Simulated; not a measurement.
**Al3Ni5: tests of the settings**

The task, for Al3Ni5: see how the SCF method moves the results.

Method: DFT PBE, scalar-relativistic, plane waves, PAW.

3 further runs of the same task are left out: 2 that didn't finish, 1 set aside as unsound or not needed. Runs told in other sessions of the task aren't counted.

## Step 1: The starting structure

The structure is orthorhombic, space group Cmmm (No. 65). The conventional cell has a = 6.556 Å, b = 7.401 Å, c = 3.725 Å, α = 90.00°, β = 90.00°, γ = 90.00°. Al (site symmetry mmm) has 8 Ni at 2.37 to 2.47 Å in its first shell of neighbours. Al (site symmetry m2m) is surrounded by 10 Ni at 2.44 to 2.53 Å and 2 Al at 2.78 Å. Ni (site symmetry mmm) is surrounded by 8 Ni at 2.47 to 2.60 Å and 4 Al at 2.48 Å. Ni (site symmetry 2/m) has 6 Al at 2.47 to 2.49 Å and 6 Ni at 2.47 to 2.63 Å in its first shell of neighbours. Ni (site symmetry 2mm) is surrounded by 6 Al at 2.37 to 2.53 Å and 6 Ni at 2.60 to 2.63 Å.

Structure file:

```cif
data_structure
_symmetry_space_group_name_H-M 'P 1'
_symmetry_Int_Tables_number 1
_cell_length_a 4.9435
_cell_length_b 4.9435
_cell_length_c 3.7253
_cell_angle_alpha 90.000
_cell_angle_beta 90.000
_cell_angle_gamma 96.931
_cell_volume 90.37
loop_
_atom_site_label
_atom_site_type_symbol
_atom_site_fract_x
_atom_site_fract_y
_atom_site_fract_z
_atom_site_occupancy
Al1 Al 0.50000 0.50000 0.00000 1
Al2 Al 0.77874 0.22126 0.50000 1
Al3 Al 0.22126 0.77874 0.50000 1
Ni1 Ni 0.00000 0.00000 0.00000 1
Ni2 Ni 0.00000 0.50000 0.00000 1
Ni3 Ni 0.50000 0.00000 0.00000 1
Ni4 Ni 0.27589 0.27589 0.50000 1
Ni5 Ni 0.72411 0.72411 0.50000 1
```

The structure comes from the Materials Project (structure only); it is used as listed.

## Step 2: The base run, which the others are set against

input.yaml

```yaml
crystal:
  lattice:
    - [3.2778494058, -3.7004715487, 0.0]
    - [3.2778494058, 3.7004715487, 0.0]
    - [0.0, 0.0, 3.72527337]
  atoms:
    - { symbol: Al, position: [0.5, 0.5, 0.0] }
    - { symbol: Al, position: [0.77873701, 0.22126299, 0.5] }
    - { symbol: Al, position: [0.22126299, 0.77873701, 0.5] }
    - { symbol: Ni, position: [0.0, 0.0, 0.0] }
    - { symbol: Ni, position: [0.0, 0.5, 0.0] }
    - { symbol: Ni, position: [0.5, 0.0, 0.0] }
    - { symbol: Ni, position: [0.27589205, 0.27589205, 0.5] }
    - { symbol: Ni, position: [0.72410795, 0.72410795, 0.5] }
basis:
  ecutwfc: 420
kpoints:
  mp_grid: { grid: [8, 8, 10] }
hamiltonian:
  xc: pbe
scf:
  occupations: { method: gaussian, width: 0.1 }
output:
  forces: true
  stress: true
  eigenvalues: true
  populations: true
  write_density: true
  write_potential: true
  elf: true
  volumetric_format: npy
```


## Step 3: SCF method set to broyden

input.yaml: that of step 2 with these lines changed.

```diff
@@ -22,2 +22,6 @@
   occupations: { method: gaussian, width: 0.1 }
+  mixing: { algorithm: broyden }
+  max_iter: 120
+  lower_state_search: "off"
+  initial_density: { chi_scale: 0, normalization: atom }
 output:
@@ -26,6 +30 @@
   eigenvalues: true
-  populations: true
-  write_density: true
-  write_potential: true
-  elf: true
-  volumetric_format: npy
```

Command:

```
$ dft run input.yaml --threads 2 --pin off --max-ram 5120MiB --backend cpu --events-out ev --progress --plain --runs-dir out
```

Output, cut to the lines that bear on the results:

```text
Warning: RAYON_NUM_THREADS=2 ignored (pool sized by the plan → 2); use --threads N
[...]
Pseudopotentials: kind: paw
Pseudopotential: Al, paw, valence charge 3, recommended cutoff 420 eV (normal), Al.paw
Pseudopotential: Ni, paw, valence charge 18, recommended cutoff 420 eV (normal), Ni.paw
Functional definition: PBE
[...]
Crystal: 8 atoms, lattice volume = 90.372 Å³
Basis set: ecut = 420 eV, 1775 PW (Γ), exchange–correlation on 72×72×50 points (8 copies of the dense FFT grid, shifted against one another)
Bands: 60, of which v1, the nominal top of the filled ones, is band 50 counted from 1 (49 counted from 0)
Symmetry: 8 space group operations
Space group: Cmmm (ITA 65), of the structure as read, at distance tolerance 4.5e-5 Å
k-points: 126 of 640
[...]
SCF iter   1: F=—  HF=-30816.868173 eV  |F-HF|=—  |Δ(HF+E_count)|=         —  Δρ=9.46e-2  dr2=7.36e0  ethr=3.10e-3  ⟨swp⟩=5.8  Hψ=27117  notcnv=0  defer=56
[...]
SCF iter  14: F=-30815.547076 eV  HF=-30815.547076 eV  |F-HF|=3.59e-9  |Δ(HF+E_count)|=   1.77e-8  Δρ=2.67e-6  dr2=3.98e-9  ethr=1.01e-10  ⟨swp⟩=10.4  Hψ=34963  notcnv=0
[...]
SCF converged after 14 iterations
Stability not checked: this state was not tested for a lower state beside it, because the mixer in use, unlike msr1, does not test its closes by its own steps (another_mixer; see scf.mixing.algorithm and scf.lower_state_search)
Free energy (F): -30815.547076 eV
[...]
E sigma→0 (E₀):  -30815.536422 eV
Entropy (-TS):   -0.021308 eV (-2.663 meV/atom)
Fermi energy:    15.495483 eV
[...]
--- Forces (eV/Å), atoms counted from 1 ---
  atom   1  Al     0.00000000     0.00000000     0.00000000
  atom   2  Al    -0.00000000     0.01246158    -0.00000000
  atom   3  Al     0.00000000    -0.01246158     0.00000000
  atom   4  Ni     0.00000000    -0.00000000     0.00000000
  atom   5  Ni    -0.00000000    -0.00000000     0.00000000
  atom   6  Ni     0.00000000     0.00000000     0.00000000
  atom   7  Ni     0.04184743    -0.00000000     0.00000000
  atom   8  Ni    -0.04184743     0.00000000    -0.00000000
[...]
--- Stress (GPa, compression-positive) ---
        7.154366       0.000000      -0.000000
        0.000000       6.752684       0.000000
       -0.000000       0.000000       6.716785
  P = ⅓ Tr σ = 6.8746 GPa (68.746 kbar)
--- Band table (eV; the first three rows and the last of 126) ---
[...]
```

Run time: 50 s. Hardware: 2 threads of Intel Xeon at 2.50GHz (Skylake/Cascade Lake), shared host; peak memory 0.71 GiB.

Read-out: -3851.9421 eV/atom at zero smearing, pressure 6.87 GPa, largest force 0.042 eV/Å and no gap on the mesh.

## Step 4: SCF method: msr1

input.yaml: that of step 3 with these lines changed.

```diff
@@ -22,3 +22,3 @@
   occupations: { method: gaussian, width: 0.1 }
-  mixing: { algorithm: broyden }
+  mixing: { algorithm: msr1 }
   max_iter: 120
```

Command:

```
$ dft run input.yaml --threads 2 --pin off --max-ram 5120MiB --backend cpu --events-out ev --progress --plain --runs-dir out
```

Output, cut to the lines that bear on the results:

```text
Warning: RAYON_NUM_THREADS=2 ignored (pool sized by the plan → 2); use --threads N
[...]
Pseudopotentials: kind: paw
Pseudopotential: Al, paw, valence charge 3, recommended cutoff 420 eV (normal), Al.paw
Pseudopotential: Ni, paw, valence charge 18, recommended cutoff 420 eV (normal), Ni.paw
Functional definition: PBE
[...]
Crystal: 8 atoms, lattice volume = 90.372 Å³
Basis set: ecut = 420 eV, 1775 PW (Γ), exchange–correlation on 72×72×50 points (8 copies of the dense FFT grid, shifted against one another)
Bands: 60, of which v1, the nominal top of the filled ones, is band 50 counted from 1 (49 counted from 0)
Symmetry: 8 space group operations
Space group: Cmmm (ITA 65), of the structure as read, at distance tolerance 4.5e-5 Å
k-points: 126 of 640
[...]
SCF iter   1: F=—  HF=-30816.868062 eV  |F-HF|=—  |Δ(HF+E_count)|=         —  Δρ=9.46e-2  dr2=7.36e0  ethr=3.10e-3  ⟨swp⟩=5.8  Hψ=27117  notcnv=0  defer=56
[...]
SCF converged after 14 iterations
Free energy (F): -30815.547076 eV
[...]
E sigma→0 (E₀):  -30815.536422 eV
Entropy (-TS):   -0.021307 eV (-2.663 meV/atom)
Fermi energy:    15.495458 eV
[...]
--- Forces (eV/Å), atoms counted from 1 ---
  atom   1  Al     0.00000000    -0.00000000     0.00000000
  atom   2  Al    -0.00000000     0.01244204    -0.00000000
  atom   3  Al     0.00000000    -0.01244204     0.00000000
  atom   4  Ni     0.00000000     0.00000000     0.00000000
  atom   5  Ni    -0.00000000     0.00000000     0.00000000
  atom   6  Ni     0.00000000     0.00000000     0.00000000
  atom   7  Ni     0.04182464    -0.00000000     0.00000000
  atom   8  Ni    -0.04182464     0.00000000    -0.00000000
[...]
--- Stress (GPa, compression-positive) ---
        7.154701       0.000000      -0.000000
        0.000000       6.752907       0.000000
       -0.000000       0.000000       6.717066
  P = ⅓ Tr σ = 6.8749 GPa (68.749 kbar)
--- Band table (eV; the first three rows and the last of 126) ---
[...]
```

Run time: 59 s. Hardware: 2 threads of Intel Xeon at 2.50GHz (Skylake/Cascade Lake), shared host; peak memory 0.7 GiB.

Read-out: -3851.9421 eV/atom at zero smearing, pressure 6.87 GPa, largest force 0.042 eV/Å and no gap on the mesh.

## Step 5: SCF method: direct-min

input.yaml: that of step 4 with these lines changed.

```diff
@@ -22,6 +22,3 @@
   occupations: { method: gaussian, width: 0.1 }
-  mixing: { algorithm: msr1 }
-  max_iter: 120
-  lower_state_search: "off"
-  initial_density: { chi_scale: 0, normalization: atom }
+  algorithm: direct_min
 output:
```

Command:

```
$ dft run input.yaml --threads 2 --pin off --max-ram 5120MiB --backend cpu --events-out ev --progress --plain --runs-dir out
```

Output, cut to the lines that bear on the results:

```text
Warning: RAYON_NUM_THREADS=2 ignored (pool sized by the plan → 2); use --threads N
[...]
Pseudopotentials: kind: paw
Pseudopotential: Al, paw, valence charge 3, recommended cutoff 420 eV (normal), Al.paw
Pseudopotential: Ni, paw, valence charge 18, recommended cutoff 420 eV (normal), Ni.paw
Functional definition: PBE
[...]
Crystal: 8 atoms, lattice volume = 90.372 Å³
Basis set: ecut = 420 eV, 1775 PW (Γ), exchange–correlation on 72×72×50 points (8 copies of the dense FFT grid, shifted against one another)
Bands: 60, of which v1, the nominal top of the filled ones, is band 50 counted from 1 (49 counted from 0)
Symmetry: 8 space group operations
Space group: Cmmm (ITA 65), of the structure as read, at distance tolerance 4.5e-5 Å
k-points: 126 of 640
[...]
SCF iter   1: F=—  HF=-30815.549715 eV  |F-HF|=—  |Δ(HF+E_count)|=         —  Δρ=9.80e-3  dr2=6.94e-2  ethr=1.77e-3  ⟨swp⟩=11.3  Hψ=36502  notcnv=0
[...]
Free energy (F): -30815.547076 eV
[...]
E sigma→0 (E₀):  -30815.536422 eV
Entropy (-TS):   -0.021308 eV (-2.663 meV/atom)
Fermi energy:    15.495460 eV
[...]
--- Forces (eV/Å), atoms counted from 1 ---
  atom   1  Al    -0.00000000    -0.00000000     0.00000000
  atom   2  Al    -0.00000000     0.01245708    -0.00000000
  atom   3  Al     0.00000000    -0.01245708     0.00000000
  atom   4  Ni     0.00000000     0.00000000     0.00000000
  atom   5  Ni     0.00000000     0.00000000     0.00000000
  atom   6  Ni     0.00000000    -0.00000000     0.00000000
  atom   7  Ni     0.04184127    -0.00000000     0.00000000
  atom   8  Ni    -0.04184127     0.00000000    -0.00000000
[...]
--- Stress (GPa, compression-positive) ---
        7.154534       0.000000      -0.000000
        0.000000       6.752946       0.000000
       -0.000000       0.000000       6.717044
  P = ⅓ Tr σ = 6.8748 GPa (68.748 kbar)
--- Band table (eV; the first three rows and the last of 126) ---
[...]
```

Run time: 3.5 min. Hardware: 2 threads of Intel Xeon at 2.50GHz (Skylake/Cascade Lake), shared host; peak memory 2.1 GiB.

Read-out: -3851.9421 eV/atom at zero smearing, pressure 6.87 GPa, largest force 0.042 eV/Å and no gap on the mesh.

## Step 6: SCF method set to davidson

input.yaml: that of step 5 with these lines changed.

```diff
@@ -22,3 +22,3 @@
   occupations: { method: gaussian, width: 0.1 }
-  algorithm: direct_min
+  eigensolver: { kind: davidson }
 output:
```

Command:

```
$ dft run input.yaml --threads 2 --pin off --max-ram 5120MiB --backend cpu --events-out ev --progress --plain --runs-dir out
```

Output, cut to the lines that bear on the results:

```text
Warning: RAYON_NUM_THREADS=2 ignored (pool sized by the plan → 2); use --threads N
[...]
Pseudopotentials: kind: paw
Pseudopotential: Al, paw, valence charge 3, recommended cutoff 420 eV (normal), Al.paw
Pseudopotential: Ni, paw, valence charge 18, recommended cutoff 420 eV (normal), Ni.paw
Functional definition: PBE
[...]
Crystal: 8 atoms, lattice volume = 90.372 Å³
Basis set: ecut = 420 eV, 1775 PW (Γ), exchange–correlation on 72×72×50 points (8 copies of the dense FFT grid, shifted against one another)
Bands: 60, of which v1, the nominal top of the filled ones, is band 50 counted from 1 (49 counted from 0)
Symmetry: 8 space group operations
Space group: Cmmm (ITA 65), of the structure as read, at distance tolerance 4.5e-5 Å
k-points: 126 of 640
[...]
SCF iter   1: F=—  HF=-30815.549553 eV  |F-HF|=—  |Δ(HF+E_count)|=         —  Δρ=9.80e-3  dr2=6.94e-2  ethr=1.77e-3  ⟨swp⟩=11.3  Hψ=36502  notcnv=0
[...]
SCF converged after 8 iterations
Free energy (F): -30815.547076 eV
[...]
E sigma→0 (E₀):  -30815.536422 eV
Entropy (-TS):   -0.021308 eV (-2.663 meV/atom)
Fermi energy:    15.495468 eV
[...]
--- Forces (eV/Å), atoms counted from 1 ---
  atom   1  Al     0.00000000     0.00000000     0.00000000
  atom   2  Al    -0.00000000     0.01247623    -0.00000000
  atom   3  Al     0.00000000    -0.01247623     0.00000000
  atom   4  Ni     0.00000000     0.00000000     0.00000000
  atom   5  Ni    -0.00000000    -0.00000000     0.00000000
  atom   6  Ni     0.00000000     0.00000000    -0.00000000
  atom   7  Ni     0.04185499    -0.00000000     0.00000000
  atom   8  Ni    -0.04185499     0.00000000    -0.00000000
[...]
--- Stress (GPa, compression-positive) ---
        7.154426       0.000000      -0.000000
        0.000000       6.752921       0.000000
       -0.000000       0.000000       6.716958
  P = ⅓ Tr σ = 6.8748 GPa (68.748 kbar)
--- Band table (eV; the first three rows and the last of 126) ---
[...]
```

It took 65 s on 2 threads of Intel Xeon at 2.50GHz (Skylake/Cascade Lake), shared host; peak memory 0.67 GiB.

Result: -3851.9421 eV/atom at zero smearing, pressure 6.87 GPa, largest force 0.042 eV/Å and no gap on the mesh.

## Step 7: What the SCF method changes

Broyden and MSR1 are mixers and start from plain atomic densities here; direct minimisation and the Davidson eigensolver start from the program's default start, so the two pairs are not like for like.

| SCF method | converged | SCF cycles | energy above the lowest (meV/atom) | CPU time |
| --- | --- | --- | --- | --- |
| broyden | yes | 14 | 0.00 | 97 s |
| msr1 | yes | 14 | 0.00 | 1.9 min |
| direct-min | yes | 6 | 0.00 | 6.8 min |
| davidson | yes | 8 | 0.00 | 2.1 min |

CPU times come from a shared host, so they are rough.

Residual dr2 (eV) at cycles 1, 3, 5 and 9:

```csv
SCF method,1,3,5,9
broyden,7.4e+00,1.6e+00,4.0e-01,3.2e-03
msr1,7.4e+00,1.3e+00,1.1e-01,2.1e-04
direct-min,6.9e-02,2.1e-03,1.7e-07,done
davidson,6.9e-02,5.5e-04,1.4e-05,done
```

## Step 8: Results

```
                 quantity              value
fewest cycles, SCF method  6 with direct-min
```

Cycles by SCF method: 6 for direct-min, up to 14 for broyden and msr1. Cycles differ in cost: the least time, 97 s, goes to broyden, and the two pairs had different starts. All converged runs end on the same energy: here the setting changes the path, not the answer. The final runs have no spin polarisation, so a magnetic state may lie lower.
